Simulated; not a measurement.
# Ag: single points about a listed cell

Aim: see how energy, forces, stress and gap of Ag answer to further strains and shifts, distortions that keep the symmetry, other functionals. Nothing is relaxed unless a step says so.

Method: DFT PBEsol, scalar-relativistic, plane waves, PAW.

## Step 1: The structure to begin with

Symmetry: R-3m, No. 166, trigonal system. The conventional cell has a = 2.946 Å, b = 2.946 Å, c = 21.614 Å, α = 90.00°, β = 90.00°, γ = 120.00°. Ag (site symmetry -3m) is surrounded by 12 Ag at 2.94 to 2.95 Å. Ag (site symmetry 3m) has 12 Ag at 2.94 to 2.95 Å as nearest neighbours.

Structure file:

```
Ag
1.0
     1.47305    0.85046    7.20465
    -1.47305    0.85046    7.20465
     0.00000   -1.70093    7.20465
Ag
3
Direct
  0.00000 0.00000 0.00000
  0.77772 0.77772 0.77772
  0.22228 0.22228 0.22228
```

The structure comes from the Materials Project (structure only).

## Step 2: Functional and cell changed: r2SCAN

The change: strain xx, yy, zz, yz, xz, xy = +1.3, +1.3, +1.3, +0.0, +0.0, +0.0 %.

input.yaml reads:

```yaml
crystal:
  lattice:
    - [1.4921231241, 0.8614776873, 7.2979502175]
    - [-1.4921231241, 0.8614776873, 7.2979502175]
    - [0.0, -1.7229553747, 7.2979502175]
  atoms:
    - { symbol: Ag, position: [0.0, 0.0, 0.0] }
    - { symbol: Ag, position: [0.777719, 0.777719, 0.777719] }
    - { symbol: Ag, position: [0.222281, 0.222281, 0.222281] }
basis:
  ecutwfc: 500
kpoints:
  mp_grid: { grid: [18, 18, 18] }
hamiltonian:
  xc: r2scan
scf:
  occupations: { method: gaussian, width: 0.1 }
output:
  forces: true
  stress: true
  eigenvalues: true
```

The program printed:

```text
Warning: RAYON_NUM_THREADS=1 ignored (pool sized by the plan → 1); use --threads N
basis.fft_grid_basis auto: the FFT boxes are laid along the combinations [[1, 0, -1], [0, 1, -1], [0, 0, 1]] of the cell's own vectors, 2.984, 2.984 and 7.499 Å long. The dense box has 24×24×60 points. Along the cell's own vectors, as sized, it would have 60×60×60, 6.25 times as many. Of the 12 symmetry operations that the crystal satisfies within crystal.symmetry.tolerance (time reversal apart; of a slab, those that keep its plane) the dense box along the cell's own vectors carries 12, and the one as laid loses 8 of those. basis.fft_grid_basis: typed keeps the cell's own vectors: state it where this run's energies or levels are differenced outside the engine with another run's, or held beside a run that keeps those vectors.
Engine: dft, aarch64-unknown-linux-gnu
Pseudopotentials: kind: paw
Pseudopotential: Ag, paw, valence charge 19, recommended cutoff 500 eV (meta_gga), Ag.paw
Functional definition: r2SCAN
  parameter k0 = 0.174
  parameter k1 = 0.065
  parameter a1 = 4.9479
  exchange = r2scan_x(k0 = k0, k1 = k1, a1 = a1)
  correlation = r2scan_c
Crystal: 3 atoms, lattice volume = 56.286 Å³
Basis set: ecut = 500 eV, 1473 PW (Γ), FFT grids on a1−a3, a2−a3, a3, exchange–correlation on 96×96×240 points (64 copies of the dense FFT grid, shifted against one another)
Bands: 35, of which v1, the nominal top of the filled ones, is band 29 counted from 1 (28 counted from 0)
Symmetry: 12 space group operations
Space group: R-3m (ITA 166), of the structure as read, at distance tolerance 3.8e-5 Å
k-points: 580 of 5832
Non-local potential: Ag, projectors of the file, l = 0: 3, l = 1: 2, l = 2: 2, l = 3: 1
PAW form: soft (Blöchl's): semilocal exchange-correlation on the pseudo side does not see the compensation charge
PAW frozen core: Ag, regenerated for the run's functional (the file was generated under x = pbe(κ = 0.804, μ = 0.2195149727645171), c = pbe(β = 0.06672455060314922))
PAW one-centre angular grid: Ag, 590 points (default); XC on 160 Gauss nodes
Initial density: superposition of atomic densities (neutral atoms: chi_scale 0, normalization atom), corrected by the library's trained network
Initial wavefunctions: pseudopotential atomic-orbital guess
Functional: x = r2scan, c = r2scan; τ floored in thin density (d = 2e-4 eV/Å³)
SCF iter   1: F=—  HF=-22811.745620 eV  |F-HF|=—  |Δ(HF+E_count)|=         —  Δρ=1.07e-2  dr2=6.31e-2  dr2_τ=1.78e-3  ethr=1.77e-3  ⟨swp⟩=5.7  Hψ=69870  notcnv=0  defer=180
preconditioner: auto → Kerker (q_TF=auto, 2.734 Å⁻¹)  [metal: Δε(μ)=0.006 eV  Ē_g=11.623 eV  σ=0.100 eV  W_gap=0.04  n_scr=24 (ndim 8)  ℏωp=28.4 eV  f_vac=0.000  D(μ)=0.79/eV (n_scr^D=2)]
SCF iter   2: F=—  HF=-22811.732263 eV  |F-HF|=—  |Δ(HF+E_count)|=   1.34e-2  Δρ=5.22e-3  dr2=1.09e-2  dr2_τ=1.42e-3  ethr=1.11e-4  ⟨swp⟩=1.5  Hψ=29346  notcnv=0  defer=207
SCF iter   3: F=—  HF=-22811.732518 eV  |F-HF|=—  |Δ(HF+E_count)|=   2.55e-4  Δρ=1.92e-3  dr2=1.91e-3  dr2_τ=6.01e-5  ethr=1.91e-5  ⟨swp⟩=1.0  Hψ=19318  notcnv=0  defer=207
SCF iter   4: F=—  HF=-22811.732586 eV  |F-HF|=—  |Δ(HF+E_count)|=   6.79e-5  Δρ=4.72e-4  dr2=7.27e-5  dr2_τ=8.34e-6  ethr=3.35e-6  ⟨swp⟩=2.1  Hψ=28014  notcnv=0  defer=207
SCF iter   5: F=—  HF=-22811.732667 eV  |F-HF|=—  |Δ(HF+E_count)|=   8.14e-5  Δρ=9.49e-5  dr2=6.89e-6  dr2_τ=3.02e-7  ethr=1.28e-7  ⟨swp⟩=2.2  Hψ=30962  notcnv=0  defer=207
SCF iter   6: F=—  HF=-22811.732677 eV  |F-HF|=—  |Δ(HF+E_count)|=   9.70e-6  Δρ=3.54e-5  dr2=1.18e-6  dr2_τ=3.54e-8  ethr=1.21e-8  ⟨swp⟩=2.0  Hψ=28998  notcnv=0  defer=207
SCF iter   7: F=—  HF=-22811.732677 eV  |F-HF|=—  |Δ(HF+E_count)|=   5.78e-7  Δρ=1.71e-5  dr2=1.80e-7  dr2_τ=1.12e-8  ethr=2.08e-9  ⟨swp⟩=2.0  Hψ=28955  notcnv=0  defer=207
SCF iter   8: F=-22811.732678 eV  HF=-22811.732678 eV  |F-HF|=1.26e-8  |Δ(HF+E_count)|=   1.16e-7  Δρ=6.37e-6  dr2=3.66e-8  dr2_τ=6.83e-10  ethr=1.75e-10  ⟨swp⟩=8.0  Hψ=78162  notcnv=0
SCF 1 converged in 8 iterations: F = -22811.732678 eV  dr2 = 3.66e-8
SCF converged after 8 iterations
Free energy (F): -22811.732678 eV
Harris-Foulkes:  -22811.732678 eV  (|F-HF|=1.26e-8)
Internal energy: -22811.728691 eV  (E = F + TS)
E sigma→0 (E₀):  -22811.730684 eV
Entropy (-TS):   -0.003987 eV (-1.329 meV/atom)
Fermi energy:    15.333143 eV
--- Per-component energies (eV) ---
  E_band       = -865.179350
  E_kinetic    = 1581.426518
  E_local      = -7040.807740  (includes V_loc(G=0)·N_el)
  E_nonlocal   = 244.834930
  E_hartree    = 3180.927053
  E_xc         = -533.387011
  E_vxc        = -785.897761  (∫ρ·V_xc dr)
  E_paw        = -11767.968967  (= ΣΔE_a)
  E_vpaw       = -1283.308078  (= ΣTr[D̂ρ^β])
  E_aug_tail   = 0.000163  (compensation charges beyond the density's cutoff)
  E_vtau       = 56.704884  (kinetic-family band-sum trace: ∫τ·v_τ [+ j·A + Jᵃ·Aᵃ] dr)
  E_ewald      = -8475.225706
  E_core_change = -1.527932  (= ΣΔE_core)
  E_smearing   = -0.003987  (= −TS)
  E_closure    = 0.000000  (closes the sum)
  Σ components = -22811.732678   (vs F -22811.732678, Δ=0.00e0)
--- Forces (eV/Å), atoms counted from 1 ---
  atom   1  Ag     0.00000000     0.00000000     0.00000000
  atom   2  Ag     0.00000000     0.00000000    -0.00159695
  atom   3  Ag    -0.00000000    -0.00000000     0.00159695
  max |Σ_I F_I| component: 5.20e-18 eV/Å
--- Stress (GPa, compression-positive) ---
       -6.581759      -0.000000      -0.000000
       -0.000000      -6.581759      -0.000000
       -0.000000      -0.000000      -6.527057
  P = ⅓ Tr σ = -6.5635 GPa (-65.635 kbar)
--- Band table (eV; the first three rows and the last of 580) ---
  k-point 0: bands = ["-79.1394", "-79.1294", "-79.1258", "-41.7845", "-41.7783", "-41.7102", "-41.7102", "-41.7032", "-41.7032", "-41.6940", "-41.6917", "-41.6917", "8.0522", "9.2807", "9.2852", "10.4573", "10.4573", "10.4746", "10.5676", "10.5676", "10.6636", "10.6636", "11.1567", "11.1567", "11.7296", "11.7296", "11.8312", "11.8312", "12.1995", "12.2053", "22.9671", "22.9831", "30.9678", "31.3547", "32.4169"]
  k-point 1: bands = ["-79.1391", "-79.1292", "-79.1257", "-41.7846", "-41.7773", "-41.7126", "-41.7110", "-41.7054", "-41.7039", "-41.6947", "-41.6942", "-41.6922", "8.1356", "9.3300", "9.3437", "10.4306", "10.4418", "10.4914", "10.5920", "10.6056", "10.6371", "10.6937", "11.1269", "11.1392", "11.4562", "11.5779", "11.7352", "11.8318", "12.4059", "12.6255", "22.8101", "23.2630", "30.8409", "31.1100", "32.0784"]
  k-point 2: bands = ["-79.1383", "-79.1286", "-79.1251", "-41.7844", "-41.7754", "-41.7194", "-41.7131", "-41.7115", "-41.7061", "-41.7024", "-41.6959", "-41.6937", "8.3775", "9.4711", "9.4947", "10.3484", "10.3719", "10.5548", "10.5867", "10.6432", "10.7160", "10.7745", "10.9923", "11.1042", "11.1576", "11.2874", "11.7476", "11.8344", "12.7740", "13.2371", "22.7708", "23.6708", "29.5641", "30.2986", "31.6166"]
  k-point 579: bands = ["-79.1387", "-79.1314", "-79.1246", "-41.8103", "-41.7257", "-41.7207", "-41.7122", "-41.7122", "-41.6986", "-41.6986", "-41.6943", "-41.6943", "8.7998", "8.8084", "9.1384", "10.4214", "10.4248", "10.4620", "10.4620", "10.5651", "10.5651", "10.6413", "10.6413", "11.3200", "11.3200", "11.4488", "11.4488", "11.9693", "11.9693", "15.2540", "18.5042", "29.2241", "29.2879", "31.0614", "31.9022"]
```

Run time: 87 s. Hardware: 1 thread of an Arm CPU, shared host; peak memory 1.2 GiB.

## Step 3: A change within the space group

The change: strain xx, yy, zz, yz, xz, xy = -4.4, -4.4, -1.4, +0.0, +0.0, +0.0 %; atoms moved by 0.10 Å root mean square, at most 0.12 Å.

input.yaml reads:

```yaml
crystal:
  lattice:
    - [1.4079974006, 0.8129076782, 7.102632156]
    - [-1.4079974006, 0.8129076782, 7.102632156]
    - [0.0, -1.6258153565, 7.102632156]
  atoms:
    - { symbol: Ag, position: [0.0, 0.0, 0.0] }
    - { symbol: Ag, position: [0.7720525444, 0.7720525444, 0.7720525444] }
    - { symbol: Ag, position: [0.2279474556, 0.2279474556, 0.2279474556] }
basis:
  ecutwfc: 420
kpoints:
  mp_grid: { grid: [18, 18, 18] }
hamiltonian:
  xc: pbesol
scf:
  occupations: { method: gaussian, width: 0.1 }
output:
  forces: true
  stress: true
  eigenvalues: true
  populations: true
```

The program printed:

```text
Warning: RAYON_NUM_THREADS=1 ignored (pool sized by the plan → 1); use --threads N
basis.fft_grid_basis auto: the FFT boxes are laid along the combinations [[1, 0, -1], [0, 1, -1], [0, 0, 1]] of the cell's own vectors, 2.816, 2.816 and 7.286 Å long. The dense box has 20×20×50 points. Along the cell's own vectors, as sized, it would have 50×50×50, 6.25 times as many. Of the 12 symmetry operations that the crystal satisfies within crystal.symmetry.tolerance (time reversal apart; of a slab, those that keep its plane) the dense box along the cell's own vectors carries 12, and the one as laid loses 8 of those. basis.fft_grid_basis: typed keeps the cell's own vectors: state it where this run's energies or levels are differenced outside the engine with another run's, or held beside a run that keeps those vectors.
[... 2 set-up lines as earlier in the session ...]
Pseudopotential: Ag, paw, valence charge 19, recommended cutoff 420 eV (normal), Ag.paw
Functional definition: PBEsol
  exchange = pbesol_x
  correlation = pbesol_c
Crystal: 3 atoms, lattice volume = 48.777 Å³
Basis set: ecut = 420 eV, 965 PW (Γ), FFT grids on a1−a3, a2−a3, a3, exchange–correlation on 40×40×100 points (8 copies of the dense FFT grid, shifted against one another)
Bands: 35, of which v1, the nominal top of the filled ones, is band 29 counted from 1 (28 counted from 0)
[... 1 set-up line as earlier in the session ...]
Space group: R-3m (ITA 166), of the structure as read, at distance tolerance 3.7e-5 Å
k-points: 580 of 5832
[... 2 set-up lines as earlier in the session ...]
PAW frozen core: Ag, regenerated for the run's functional, and the local potential with it (the file was generated under x = pbe(κ = 0.804, μ = 0.2195149727645171), c = pbe(β = 0.06672455060314922))
PAW one-centre angular grid: Ag, 590 points (default); XC on 64 Gauss nodes
[... 2 set-up lines as earlier in the session ...]
Functional: x = pbesol(κ = 0.804, μ = 0.12345679012345678), c = pbesol(β = 0.046)
SCF iter   1: F=—  HF=-22566.599276 eV  |F-HF|=—  |Δ(HF+E_count)|=         —  Δρ=1.04e-2  dr2=4.76e-2  ethr=1.77e-3  ⟨swp⟩=5.4  Hψ=68685  notcnv=0  defer=213
preconditioner: auto → Kerker (q_TF=auto, 2.800 Å⁻¹)  [metal: Δε(μ)=0.002 eV  Ē_g=12.051 eV  σ=0.100 eV  W_gap=0.01  n_scr=18 (ndim 8)  ℏωp=30.5 eV  f_vac=0.000  D(μ)=1.08/eV (n_scr^D=4)]
SCF iter   2: F=—  HF=-22566.586774 eV  |F-HF|=—  |Δ(HF+E_count)|=   1.25e-2  Δρ=2.83e-3  dr2=3.48e-3  ethr=8.35e-5  ⟨swp⟩=2.8  Hψ=38335  notcnv=0  defer=260
SCF iter   3: F=—  HF=-22566.585821 eV  |F-HF|=—  |Δ(HF+E_count)|=   9.53e-4  Δρ=1.10e-3  dr2=3.06e-4  ethr=6.10e-6  ⟨swp⟩=2.1  Hψ=25588  notcnv=0  defer=260
SCF iter   4: F=—  HF=-22566.585794 eV  |F-HF|=—  |Δ(HF+E_count)|=   2.76e-5  Δρ=1.54e-4  dr2=7.32e-6  ethr=5.36e-7  ⟨swp⟩=2.7  Hψ=38238  notcnv=0  defer=260
SCF iter   5: F=—  HF=-22566.585788 eV  |F-HF|=—  |Δ(HF+E_count)|=   5.32e-6  Δρ=3.75e-5  dr2=7.37e-7  ethr=1.28e-8  ⟨swp⟩=2.9  Hψ=38307  notcnv=0  defer=260
SCF iter   6: F=—  HF=-22566.585788 eV  |F-HF|=—  |Δ(HF+E_count)|=   7.94e-8  Δρ=1.58e-5  dr2=1.59e-7  ethr=1.75e-10  ⟨swp⟩=7.7  Hψ=81404  notcnv=0
SCF iter   7: F=-22566.585788 eV  HF=-22566.585788 eV  |F-HF|=9.69e-9  |Δ(HF+E_count)|=   2.73e-8  Δρ=4.01e-6  dr2=1.52e-8  ethr=1.75e-10  ⟨swp⟩=3.8  Hψ=57907  notcnv=0
SCF 1 converged in 7 iterations: F = -22566.585788 eV  dr2 = 1.52e-8
SCF converged after 7 iterations
Free energy (F): -22566.585788 eV
Harris-Foulkes:  -22566.585788 eV  (|F-HF|=9.69e-9)
Internal energy: -22566.580439 eV  (E = F + TS)
E sigma→0 (E₀):  -22566.583113 eV
Entropy (-TS):   -0.005350 eV (-1.783 meV/atom)
Fermi energy:    18.245231 eV
--- Per-component energies (eV) ---
  E_band       = -655.855727
  E_kinetic    = 1584.475356
  E_local      = -6472.992846  (includes V_loc(G=0)·N_el)
  E_nonlocal   = 246.993329
  E_hartree    = 2961.791343
  E_xc         = -552.550392
  E_vxc        = -705.128422  (∫ρ·V_xc dr)
  E_paw        = -11503.187163  (= ΣΔE_a)
  E_vpaw       = -1232.780044  (= ΣTr[D̂ρ^β])
  E_aug_tail   = 0.000835  (compensation charges beyond the density's cutoff)
  E_ewald      = -8832.079117
  E_core_change = 0.968217  (= ΣΔE_core)
  E_smearing   = -0.005350  (= −TS)
  E_closure    = -0.000000  (closes the sum)
  Σ components = -22566.585788   (vs F -22566.585788, Δ=0.00e0)
--- Forces (eV/Å), atoms counted from 1 ---
  atom   1  Ag    -0.00000000     0.00000000    -0.00000000
  atom   2  Ag     0.00000000    -0.00000000     0.98145242
  atom   3  Ag     0.00000000     0.00000000    -0.98145242
  max |Σ_I F_I| component: 1.16e-18 eV/Å
--- Stress (GPa, compression-positive) ---
        6.179666       0.000000      -0.000000
        0.000000       6.179666       0.000000
       -0.000000       0.000000       3.758109
  P = ⅓ Tr σ = 5.3725 GPa (53.725 kbar)
--- Band table (eV; the first three rows and the last of 580) ---
  k-point 0: bands = ["-73.8034", "-73.6530", "-73.6506", "-37.3584", "-37.2155", "-37.2155", "-37.1718", "-37.0919", "-37.0712", "-37.0712", "-37.0653", "-37.0653", "10.0249", "11.4753", "11.6981", "13.2341", "13.2341", "13.2409", "13.4558", "13.4558", "13.5405", "13.5405", "14.3410", "14.3410", "14.6296", "14.7558", "14.8752", "14.8752", "15.1967", "15.1967", "25.1344", "26.7880", "33.8551", "34.6359", "35.0860"]
  k-point 1: bands = ["-73.8029", "-73.6525", "-73.6501", "-37.3573", "-37.2223", "-37.2169", "-37.1692", "-37.0926", "-37.0758", "-37.0725", "-37.0705", "-37.0665", "10.1177", "11.5430", "11.7698", "13.2022", "13.2426", "13.2811", "13.3966", "13.4909", "13.5308", "13.5908", "14.2015", "14.3186", "14.3763", "14.4320", "14.8828", "15.1977", "15.3109", "15.5405", "25.1929", "26.8614", "33.8278", "34.5133", "35.1119"]
  k-point 2: bands = ["-73.8014", "-73.6510", "-73.6487", "-37.3540", "-37.2399", "-37.2208", "-37.1636", "-37.0957", "-37.0881", "-37.0854", "-37.0764", "-37.0699", "10.3874", "11.7294", "11.9668", "13.1164", "13.1913", "13.2358", "13.4142", "13.5294", "13.5855", "13.7373", "13.8340", "14.0795", "14.2751", "14.2922", "14.8976", "15.2010", "15.7033", "16.2017", "25.3635", "27.0836", "33.3297", "33.7878", "35.0483"]
  k-point 579: bands = ["-73.8034", "-73.6538", "-73.6497", "-37.3651", "-37.2156", "-37.2156", "-37.1300", "-37.1271", "-37.0696", "-37.0696", "-37.0668", "-37.0668", "10.5751", "11.0882", "11.4713", "13.0918", "13.2527", "13.2790", "13.2790", "13.3438", "13.3438", "13.6057", "13.6057", "14.5172", "14.5172", "14.5983", "14.5983", "15.2999", "15.2999", "17.5163", "21.6020", "31.5118", "32.7680", "34.1541", "35.0496"]
--- Löwdin populations: 3 sites ---
  site symbol       q [e]
     0     Ag     18.8489
     1     Ag     18.8733
     2     Ag     18.8733
  spilling = 0.007097 (of n_electrons = 57.000000)
```

Wall time 44 s (1 thread of an Arm CPU, shared host); peak memory 0.8 GiB.

Per atom:

```tsv
atom	Löwdin electrons
Ag1	18.85
Ag2	18.87
Ag3	18.87
```

The Löwdin counts miss 0.40 of the 57 electrons, which the atomic orbitals do not span, so they are no charges.

(Continued in part 2 of 2.)
